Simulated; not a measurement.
**BrHMgO: single points off equilibrium**

How do the functionals fare away from a minimum? The structure is a structure displaced at random from a GFN2-xTB minimum.

The runs use an electronic-structure code, Gaussian basis; single points in def2-TZVPP.

Cores are frozen in the correlated methods. Filled d shells of the heavier atoms are correlated. The outer core shell of Li, Na, Mg and K is correlated.

## 1. Where the work starts

4 atoms, charge 0, spin multiplicity 1.

Atoms are counted from 1 here; the program's logs count them from 0.

Bond lengths: O1–Mg2 1.641 Å, O1–H4 1.096 Å, Mg2–Br3 2.334 Å. Angles: Mg2–O1–H4 144.7°, O1–Mg2–Br3 139.8°.

As a file:

```
atom    x (Å)    y (Å)    z (Å)
  O1  -0.8609   0.4115  -0.5126
 Mg2   0.6481   0.0859   0.0431
 Br3   1.7866  -1.5471   1.2616
  H4  -1.4724   1.1291  -1.0717
```

## 2. CCSD(T)/def2-TZVPP

The input, run/in.yaml:

```yaml
crystal:
  periodic: [false, false, false]
  atoms:
    - {symbol: O, position_ang: [-0.860900, 0.411500, -0.512600]}
    - {symbol: Mg, position_ang: [0.648100, 0.085900, 0.043100]}
    - {symbol: Br, position_ang: [1.786600, -1.547100, 1.261600]}
    - {symbol: H, position_ang: [-1.472400, 1.129100, -1.071700]}
basis:
  gaussian: {orbitals: def2-TZVPP}
correlation: {method: ccsd_t}
output: {forces: true}
```

No record of the launch command was kept for these runs.

Standard output (excerpt; [...] marks lines left out):

```text
Functional definition: HF
  name "HF"
  cite "Fock, Z. Phys. 61, 126 (1930) doi:10.1007/BF01340294"
  parent pbe
[...]
883 factors; integrals over basis functions are off by at most 7.0e-4 eV
[...]
mean field -77487.01727508 eV, -2847.5953622725 hartree, gradient 3.1e-6 eV, S^2 0.000000; 0 other end points of the search recorded, 0 dependent functions left out
11 core orbitals not correlated: weight in the atoms' cores, before any rotation towards them, 1.000 or more for the frozen orbitals, at most 0.000 for the correlated occupied ones
reference -77487.01727508 eV, -2847.5953622725 hartree; 17, 17 occupied and 97, 97 virtual orbitals, 883 factors
second order -19.59692057 eV of doubles, -0.00000000 eV of singles
cycle   1  -19.48101264 eV  change    1.2e-1 eV  update   8.1e-2
[...]
cycle  11  -19.89096071 eV  change    7.3e-6 eV  update   5.6e-6
perturbative correction -0.55346780 eV, -0.0203395664 hartree
[...]
working
Total energy: -77507.46170359 eV, -2848.3466811623 hartree
Atom 0 at    -0.860900     0.411500    -0.512600 Å, force    -6.387105     4.695062    -4.245099 eV/Å
Atom 1 at     0.648100     0.085900     0.043100 Å, force     3.352336    -1.355552     1.598348 eV/Å
Atom 2 at     1.786600    -1.547100     1.261600 Å, force     0.310344     0.079505     0.029721 eV/Å
Atom 3 at    -1.472400     1.129100    -1.071700 Å, force     2.724425    -3.419015     2.617030 eV/Å
Dipole moment:     0.089533     0.847757    -0.465584 e Å
```

Run time: 78 s. Hardware: 4 threads, shared host; peak memory 1.1 GiB.

## 3. PBE0-D4/def2-TZVPP

Edit run/in.yaml of step 2 so:

```diff
@@ -9,3 +9,3 @@
   gaussian: {orbitals: def2-TZVPP}
-correlation: {method: ccsd_t}
-output: {forces: true}
+hamiltonian: {xc: pbe0, dispersion: d4}
+output: {forces: true, orbitals: {seedname: orbitals}}
```

Standard output (excerpt; [...] marks lines left out):

```text
Functional definition: PBE0
  name "PBE0"
  cite "Adamo & Barone, J. Chem. Phys. 110, 6158 (1999) doi:10.1063/1.478522"
  cite "Perdew, Burke & Ernzerhof, Phys. Rev. Lett. 77, 3865 (1996) doi:10.1103/PhysRevLett.77.3865"
[... 1 set-up line as earlier in the session ...]
[...]
911 factors; their error is unknown
[...]
mean field -77544.20516145 eV, -2849.6969783332 hartree, gradient 1.4e-5 eV, S^2 0.000000; 0 other end points of the search recorded, 0 dependent functions left out
[...]
reference -77544.20518921 eV, -2849.6969793534 hartree; 28, 28 occupied and 97, 97 virtual orbitals, 911 factors
Total energy: -77544.25254737 eV, -2849.6987197336 hartree
Atom 0 at    -0.860900     0.411500    -0.512600 Å, force    -6.395784     4.734228    -4.269560 eV/Å
Atom 1 at     0.648100     0.085900     0.043100 Å, force     3.311513    -1.363678     1.593122 eV/Å
Atom 2 at     1.786600    -1.547100     1.261600 Å, force     0.272116     0.123813    -0.005112 eV/Å
Atom 3 at    -1.472400     1.129100    -1.071700 Å, force     2.812156    -3.494363     2.681550 eV/Å
Dipole moment:     0.082674     0.828811    -0.456325 e Å
```

Run time: 1.2 s. Hardware: 4 threads, shared host; peak memory 0.23 GiB.

## 4. wB97M-V/def2-TZVPP

Edit run/in.yaml of step 3 so:

```diff
@@ -9,3 +9,3 @@
   gaussian: {orbitals: def2-TZVPP}
-hamiltonian: {xc: pbe0, dispersion: d4}
-output: {forces: true, orbitals: {seedname: orbitals}}
+hamiltonian: {xc: {name: wB97M-V}}
+output: {forces: true}
```

The log in run was not kept; the run's report gives a total energy of -77552.640309 eV.

Wall time 4.4 s (4 threads, shared host); peak memory 0.32 GiB.

## 5. r2SCAN-D4/def2-TZVPP

Edit run/in.yaml of step 4 so:

```diff
@@ -9,3 +9,3 @@
   gaussian: {orbitals: def2-TZVPP}
-hamiltonian: {xc: {name: wB97M-V}}
+hamiltonian: {xc: r2scan, dispersion: d4}
 output: {forces: true}
```

The log in run was not kept; the run's report gives a total energy of -77555.374555 eV.

Run time: 1.9 s. Hardware: 4 threads, shared host; peak memory 0.16 GiB.

## 6. PBE-D4/def2-TZVPP

Edit run/in.yaml of step 5 so:

```diff
@@ -9,3 +9,3 @@
   gaussian: {orbitals: def2-TZVPP}
-hamiltonian: {xc: r2scan, dispersion: d4}
+hamiltonian: {xc: pbe, dispersion: d4}
 output: {forces: true}
```

The log in run was not kept; the run's report gives a total energy of -77541.372449 eV.

Wall time 0.9 s (4 threads, shared host); peak memory 0.14 GiB.

## 7. CAM-B3LYP-D4/def2-TZVPP

Edit run/in.yaml of step 6 so:

```diff
@@ -9,3 +9,3 @@
   gaussian: {orbitals: def2-TZVPP}
-hamiltonian: {xc: pbe, dispersion: d4}
+hamiltonian: {xc: {name: CAM-B3LYP}, dispersion: d4}
 output: {forces: true}
```

The log in run was not kept; the run's report gives a total energy of -77560.368577 eV.

Run time: 1.5 s. Hardware: 4 threads, shared host; peak memory 0.26 GiB.

## 8. r2SCAN0-D4/def2-TZVPP

Edit run/in.yaml of step 7 so:

```diff
@@ -9,3 +9,3 @@
   gaussian: {orbitals: def2-TZVPP}
-hamiltonian: {xc: {name: CAM-B3LYP}, dispersion: d4}
+hamiltonian: {xc: {name: r2SCAN0}, dispersion: d4}
 output: {forces: true}
```

Standard output (excerpt; [...] marks lines left out):

```text
Functional definition: r2SCAN0
  name "r2SCAN0"
  cite "Bursch, Neugebauer, Ehlert & Grimme, J. Chem. Phys. 156, 134105 (2022) doi:10.1063/5.0086040"
  cite "Furness, Kaplan, Ning, Perdew & Sun, J. Phys. Chem. Lett. 11, 8208 (2020) doi:10.1021/acs.jpclett.0c02405"
  cite "Furness, Kaplan, Ning, Perdew & Sun, J. Phys. Chem. Lett. 11, 9248 (2020) doi:10.1021/acs.jpclett.0c03077"
  parent r2scan
[...]
911 factors; their error is unknown
[...]
mean field -77554.82325411 eV, -2850.0871860414 hartree, gradient 1.0e-5 eV, S^2 0.000000; 0 other end points of the search recorded, 0 dependent functions left out
[...]
reference -77554.82326318 eV, -2850.0871863745 hartree; 28, 28 occupied and 97, 97 virtual orbitals, 911 factors
Total energy: -77554.83890095 eV, -2850.0877610521 hartree
Atom 0 at    -0.860900     0.411500    -0.512600 Å, force    -6.382837     4.893430    -4.357212 eV/Å
Atom 1 at     0.648100     0.085900     0.043100 Å, force     3.217259    -1.396856     1.589131 eV/Å
Atom 2 at     1.786600    -1.547100     1.261600 Å, force     0.247377     0.163163    -0.033800 eV/Å
Atom 3 at    -1.472400     1.129100    -1.071700 Å, force     2.918201    -3.659738     2.801882 eV/Å
Dipole moment:     0.086656     0.857721    -0.471988 e Å
```

Wall time 2.3 s (4 threads, shared host); peak memory 0.25 GiB.

## 9. Side by side

```
      method  RMS force component (eV/Å)  RMS error against CCSD(T) (eV/Å)  angle to CCSD(T) forces (°)  dipole (D)
     CCSD(T)                       3.196                         reference                    reference        4.67
     PBE0-D4                       3.219                             0.047                          0.7        4.56
     wB97M-V                       3.230                             0.042                          0.4        4.63
   r2SCAN-D4                       3.177                             0.037                          0.6        4.56
      PBE-D4                       3.097                             0.191                          3.0        4.28
CAM-B3LYP-D4                       3.170                             0.072                          1.2        4.64
  r2SCAN0-D4                       3.270                             0.134                          2.0        4.72
```

Energy less the free neutral atoms in their ground states at the same level (atoms from separate runs):

Differences are taken before rounding.

```
      method                    rung  energy less atoms (kcal/mol)  from CCSD(T) (kcal/mol)
      PBE-D4                     GGA                        -263.5                    -12.6
   r2SCAN-D4                meta-GGA                        -265.5                    -14.6
     PBE0-D4                  hybrid                        -255.0                     -4.2
  r2SCAN0-D4                  hybrid                        -256.0                     -5.1
CAM-B3LYP-D4  range-separated hybrid                        -258.3                     -7.4
     wB97M-V  range-separated hybrid                        -256.2                     -5.4
Hartree-Fock            wavefunction                        -172.7                    +78.2
         MP2            wavefunction                        -265.1                    -14.2
        CCSD            wavefunction                        -245.4                     +5.4
     CCSD(T)            wavefunction                        -250.9                        0
```

What each level took, beside its miss in the forces (shared host):

```
      method   time  RMS force error (eV/Å)
     CCSD(T)   78 s                       0
     PBE0-D4  1.2 s                   0.047
     wB97M-V  4.4 s                   0.042
   r2SCAN-D4  1.9 s                   0.037
      PBE-D4  0.9 s                   0.191
CAM-B3LYP-D4  1.5 s                   0.072
  r2SCAN0-D4  2.3 s                   0.134
```

## 10. Outcome

```
                                  quantity                                                                                                   value
energy less free atoms, CCSD(T)/def2-TZVPP                                                                                         -250.9 kcal/mol
                       RMS force component                                                                    3.097 to 3.270 eV/Å over the methods
                           RMS force error  PBE0-D4 0.047, wB97M-V 0.042, r2SCAN-D4 0.037, PBE-D4 0.191, CAM-B3LYP-D4 0.072, r2SCAN0-D4 0.134 eV/Å
                    HOMO and LUMO, PBE0-D4                                                                                      -7.90 and -1.92 eV
                             T1 diagnostic                                                                                                   0.009
```

In words: Against CCSD(T) the functionals' energies less atoms differ by -14.6 to -4.2 kcal/mol, PBE-D4 by -12.6 kcal/mol. CCSD(T) in triple zeta still lacks some correlation energy of the bonds, so part of these gaps is its own basis error and they don't rank the functionals. The forces of r2SCAN-D4 come nearest to CCSD(T), those of PBE-D4 are farthest. Frozen-core CCSD(T) forces in triple zeta carry basis errors of their own, and this is one geometry, so small gaps rank nothing.
